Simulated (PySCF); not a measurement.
# doublet [C5H10O2]+ at 6 levels

Aim: a comparison of 6 runs (U-r2SCAN/6-31G*, U-revPBE/6-31G*, UBLYP/6-31G*, UM06-L/6-31G*, UPBE0/6-31G*, UTPSS/6-31G*) of doublet [C5H10O2]+. The job is set up through a Python script.

Program for the calculation: PySCF 2.14.0.

## (1) The molecule

[C5H10O2]+: 17 atoms, total charge +1, spin state doublet. SMILES of the parent species: `CC1CCOCO1`. Geometry: relaxed at GFN2-xTB. This is one conformer, not always the lowest. That shape belongs to the parent species and isn't relaxed for this state.

Some bond lengths: C1–C2 1.531 Å, C2–C3 1.537 Å, C3–C4 1.529 Å, C4–O5 1.415 Å, O5–C6 1.395 Å, C2–O7 1.426 Å, C6–O7 1.395 Å, C1–H8 1.087 Å, C1–H9 1.087 Å, C1–H10 1.087 Å, C2–H11 1.096 Å, C3–H12 1.091 Å, C3–H13 1.089 Å, C4–H14 1.101 Å, C4–H15 1.091 Å, C6–H16 1.109 Å. Some angles: C1–C2–C3 112.6°, C1–C2–O7 112.6°, C3–C2–O7 110.0°, C2–C3–C4 109.7°, C3–C4–O5 110.5°, C4–O5–C6 110.9°, O5–C6–O7 113.7°, C2–O7–C6 113.9°, C1–C2–H11 108.3°, C3–C2–H11 109.5°.

## (2) The energy at U-r2SCAN/6-31G(d) (spherical functions) (run 1)

The input, job.py:

```python
from pyscf import gto, dft

molecule = gto.Mole()
molecule.atom = '''
C      0.198750    -1.633290    -0.740370
C      0.893670    -0.297520    -0.461010
C      0.070040     0.908910    -0.939630
C     -1.052180     1.195600     0.059000
O     -0.530920     1.315580     1.368710
C      0.154970     0.158470     1.738270
O      1.239410    -0.136880     0.912740
H      0.767890    -2.439240    -0.283690
H     -0.813180    -1.655470    -0.344850
H      0.153660    -1.798450    -1.813400
H      1.865220    -0.302570    -0.969190
H      0.722350     1.782530    -0.983860
H     -0.340390     0.718930    -1.930580
H     -1.806890     0.394050     0.034430
H     -1.541100     2.146660    -0.158670
H     -0.550030    -0.697060     1.779040
H      0.568710     0.339730     2.733080
'''
molecule.max_memory = 1860
molecule.spin = 1
molecule.basis = '6-31g*'
molecule.verbose = 3
molecule.charge = 1
molecule.build()

myscf = dft.UKS(molecule)
myscf.xc = 'r2scan'
myscf.grids.level = 5
myscf.conv_tol = 1e-10
myscf.kernel()
if not myscf.converged:
    myscf = myscf.newton().run(myscf.mo_coeff, myscf.mo_occ)

etot = myscf.e_tot
print('E = %.10f Eh' % etot)
```

Command:

```sh
$ OMP_NUM_THREADS=1 python job.py
```

The program printed:

```text
WARN: HOMO -0.333208046002804 >= LUMO -0.333208046002803

converged SCF energy = -346.43885027349  <S^2> = 0.75364964  2S+1 = 2.0036463
E = -346.4388502735 Eh
```

Wall time 5.7 min (1 thread of Arm Neoverse V2, shared host); peak memory 0.72 GiB.

## (3) The energy at U-revPBE/6-31G(d) (spherical functions) (run 2)

The input, job.py:

```python
from pyscf import gto, dft

mol = gto.Mole()
mol.atom = '''
C      0.198750    -1.633290    -0.740370
C      0.893670    -0.297520    -0.461010
C      0.070040     0.908910    -0.939630
C     -1.052180     1.195600     0.059000
O     -0.530920     1.315580     1.368710
C      0.154970     0.158470     1.738270
O      1.239410    -0.136880     0.912740
H      0.767890    -2.439240    -0.283690
H     -0.813180    -1.655470    -0.344850
H      0.153660    -1.798450    -1.813400
H      1.865220    -0.302570    -0.969190
H      0.722350     1.782530    -0.983860
H     -0.340390     0.718930    -1.930580
H     -1.806890     0.394050     0.034430
H     -1.541100     2.146660    -0.158670
H     -0.550030    -0.697060     1.779040
H      0.568710     0.339730     2.733080
'''
mol.verbose = 4
mol.max_memory = 1860
mol.spin = 1
mol.charge = 1
mol.basis = '6-31g*'
mol.build()

mf = dft.UKS(mol)
mf.xc = 'revpbe'
mf.grids.level = 5
mf.conv_tol = 1e-10
mf.kernel()
if not mf.converged:
    mf = mf.newton().run(mf.mo_coeff, mf.mo_occ)

etot = mf.e_tot
print('Final energy', etot)
```

Command:

```sh
$ OMP_NUM_THREADS=1 python job.py
```

The program printed:

```text
PySCF version 2.14.0

[... 68 lines left out ...]
[... the frontier-level lines of each cycle are left out ...]
[... 74 lines left out ...]
SCF not converged.
SCF energy = -346.535174874048 after 50 cycles  <S^2> = 0.75161843  2S+1 = 2.0016178
[... 25 lines left out ...]
becke partition: Becke, JCP 88, 2547 (1988); DOI:10.1063/1.454033
pruning grids: <function nwchem_prune>
grids dens level: 5
symmetrized grids: False
atomic radii adjust function: <function treutler_atomic_radii_adjust>
small_rho_cutoff = 0
******** <class 'pyscf.dft.uks.UKS'> Newton solver flags ********
SCF tol = 1e-10
conv_tol_grad = None
max. SCF cycles = 50
direct_scf = True
direct_scf_tol = 1e-13
max_cycle_inner = 12
max_stepsize = 0.05
ah_start_tol = 1e+09
ah_level_shift = 0
ah_conv_tol = 1e-12
ah_lindep = 1e-14
ah_start_cycle = 1
ah_max_cycle = 40
ah_grad_trust_region = 2.5
kf_interval = 4
kf_trust_region = 5
canonicalization = True
Set conv_tol_grad to 1e-05
Initial guess E= -346.535174874048  |g|= 0.000111684
macro= 0  E= -346.535174880869  delta_E= -6.82121e-09  |g|= 0.000111684  1 KF 3 JK
macro= 1  E= -346.535174880873  delta_E= -4.3201e-12  |g|= 3.48839e-06  1 KF 2 JK
Canonicalize SCF orbitals
macro X = 2  E=-346.535174880873  |g|= 3.48839e-06  total 3 KF 8 JK
converged SCF energy = -346.535174880873  <S^2> = 0.75161843  2S+1 = 2.0016178
Final energy -346.5351748808733
```

Run time: 3.3 min. Hardware: 1 thread of Arm Neoverse V2, shared host; peak memory 1.2 GiB.

## (4) A single-point energy at UBLYP/6-31G(d) (spherical functions) (run 3)

The input, job.py:

```python
from pyscf import gto, dft

molecule = gto.M(
    atom='''
C        0.198750      -1.633290      -0.740370
C        0.893670      -0.297520      -0.461010
C        0.070040       0.908910      -0.939630
C       -1.052180       1.195600       0.059000
O       -0.530920       1.315580       1.368710
C        0.154970       0.158470       1.738270
O        1.239410      -0.136880       0.912740
H        0.767890      -2.439240      -0.283690
H       -0.813180      -1.655470      -0.344850
H        0.153660      -1.798450      -1.813400
H        1.865220      -0.302570      -0.969190
H        0.722350       1.782530      -0.983860
H       -0.340390       0.718930      -1.930580
H       -1.806890       0.394050       0.034430
H       -1.541100       2.146660      -0.158670
H       -0.550030      -0.697060       1.779040
H        0.568710       0.339730       2.733080
''',
    max_memory=1860,
    verbose=3,
    basis='6-31g*',
    charge=1,
    spin=1,
)

myscf = dft.UKS(molecule, xc='blyp')
myscf.conv_tol = 1e-10
myscf.grids.level = 5
myscf.kernel()
if not myscf.converged:
    myscf = myscf.newton().run(myscf.mo_coeff, myscf.mo_occ)

etot = myscf.e_tot
print('E = %.10f Eh' % etot)
```

Command:

```sh
$ OMP_NUM_THREADS=1 python job.py
```

The program printed:

```text
SCF not converged.
SCF energy = -346.499402275694 after 50 cycles  <S^2> = 0.75164631  2S+1 = 2.0016456
converged SCF energy = -346.499402278137  <S^2> = 0.75164631  2S+1 = 2.0016456
E = -346.4994022781 Eh
```

Wall time 3.5 min (1 thread of Arm Neoverse V2, shared host); peak memory 1.2 GiB.

Runs 4 to 5 aren't shown in full; the table further down has their settings and results.

## (5) A single-point energy at UTPSS/6-31G(d) (spherical functions) (run 6)

The input, mol.xyz:

```xyz
17
C5H10O2
C      0.198750    -1.633290    -0.740370
C      0.893670    -0.297520    -0.461010
C      0.070040     0.908910    -0.939630
C     -1.052180     1.195600     0.059000
O     -0.530920     1.315580     1.368710
C      0.154970     0.158470     1.738270
O      1.239410    -0.136880     0.912740
H      0.767890    -2.439240    -0.283690
H     -0.813180    -1.655470    -0.344850
H      0.153660    -1.798450    -1.813400
H      1.865220    -0.302570    -0.969190
H      0.722350     1.782530    -0.983860
H     -0.340390     0.718930    -1.930580
H     -1.806890     0.394050     0.034430
H     -1.541100     2.146660    -0.158670
H     -0.550030    -0.697060     1.779040
H      0.568710     0.339730     2.733080
```

The input, input.py:

```python
from pyscf import gto, dft

mol = gto.Mole()
mol.atom = 'mol.xyz'
mol.charge = 1
mol.verbose = 4
mol.spin = 1
mol.max_memory = 1860
mol.basis = '6-31g*'
mol.build()

calc0 = dft.UKS(mol, xc='tpss')
calc0.conv_tol = 1e-10
calc0.grids.level = 5
calc0.kernel()
if not calc0.converged:
    calc0 = calc0.newton().run(calc0.mo_coeff, calc0.mo_occ)

e_tot = calc0.e_tot
print('Final energy', e_tot)
```

Command:

```sh
$ OMP_NUM_THREADS=1 python input.py
```

The program printed:

```text
PySCF version 2.14.0

[... 136 lines left out ...]
SCF not converged.
SCF energy = -346.699794312464 after 50 cycles  <S^2> = 0.75248828  2S+1 = 2.0024867
[... 24 lines left out ...]
becke partition: Becke, JCP 88, 2547 (1988); DOI:10.1063/1.454033
pruning grids: <function nwchem_prune>
grids dens level: 5
symmetrized grids: False
atomic radii adjust function: <function treutler_atomic_radii_adjust>
small_rho_cutoff = 0
******** <class 'pyscf.dft.uks.UKS'> Newton solver flags ********
SCF tol = 1e-10
conv_tol_grad = None
max. SCF cycles = 50
direct_scf = True
direct_scf_tol = 1e-13
max_cycle_inner = 12
max_stepsize = 0.05
ah_start_tol = 1e+09
ah_level_shift = 0
ah_conv_tol = 1e-12
ah_lindep = 1e-14
ah_start_cycle = 1
ah_max_cycle = 40
ah_grad_trust_region = 2.5
kf_interval = 4
kf_trust_region = 5
canonicalization = True
Set conv_tol_grad to 1e-05
[... the frontier-level lines of each cycle are left out ...]
Initial guess E= -346.699794312464  |g|= 6.36634e-05
macro= 0  E= -346.699794314605  delta_E= -2.1405e-09  |g|= 6.36634e-05  1 KF 4 JK
macro= 1  E= -346.699794314604  delta_E= 1.36424e-12  |g|= 1.12147e-06  1 KF 2 JK
Canonicalize SCF orbitals
macro X = 2  E=-346.699794314604  |g|= 1.12147e-06  total 3 KF 9 JK
converged SCF energy = -346.699794314604  <S^2> = 0.75248829  2S+1 = 2.0024867
Final energy -346.6997943146036
```

Wall time 8.2 min (1 thread of Arm Neoverse V2, shared host); peak memory 1.6 GiB.

## (6) The series

| run | level | energy (Eh) | HOMO energy (eV) | LUMO energy (eV) | ⟨S²⟩ | wall time |
| --- | --- | --- | --- | --- | --- | --- |
| 1 | U-r2SCAN/6-31G* (spherical functions) | -346.438850 | -12.36 | -12.10 | 0.754 | 5.7 min |
| 2 | U-revPBE/6-31G* (spherical functions) | -346.535175 | -12.02 | -11.90 | 0.752 | 3.3 min |
| 3 | UBLYP/6-31G* (spherical functions) | -346.499402 | -11.93 | -11.83 | 0.752 | 3.5 min |
| 4 | UM06-L/6-31G* (spherical functions) | -346.585508 | -12.37 | -12.13 | 0.753 | 5.4 min |
| 5 | UPBE0/6-31G* (spherical functions) | -346.235065 | -13.40 | -11.53 | 0.755 | 2.9 min |
| 6 | UTPSS/6-31G* (spherical functions) | -346.699794 | -12.12 | -11.96 | 0.752 | 8.2 min |

## (7) Outcome

```
                                 quantity          value
                      run 6: total energy  -346.69979 Eh
run 6: HOMO energy (highest over α and β)      -12.12 eV
 run 6: LUMO energy (lowest over α and β)      -11.96 eV
                              run 6: ⟨S²⟩          0.752
```

**Reading.** Totals of different functionals can't be ranked against each other. All runs together took 29 min, the longest 8.2 min.
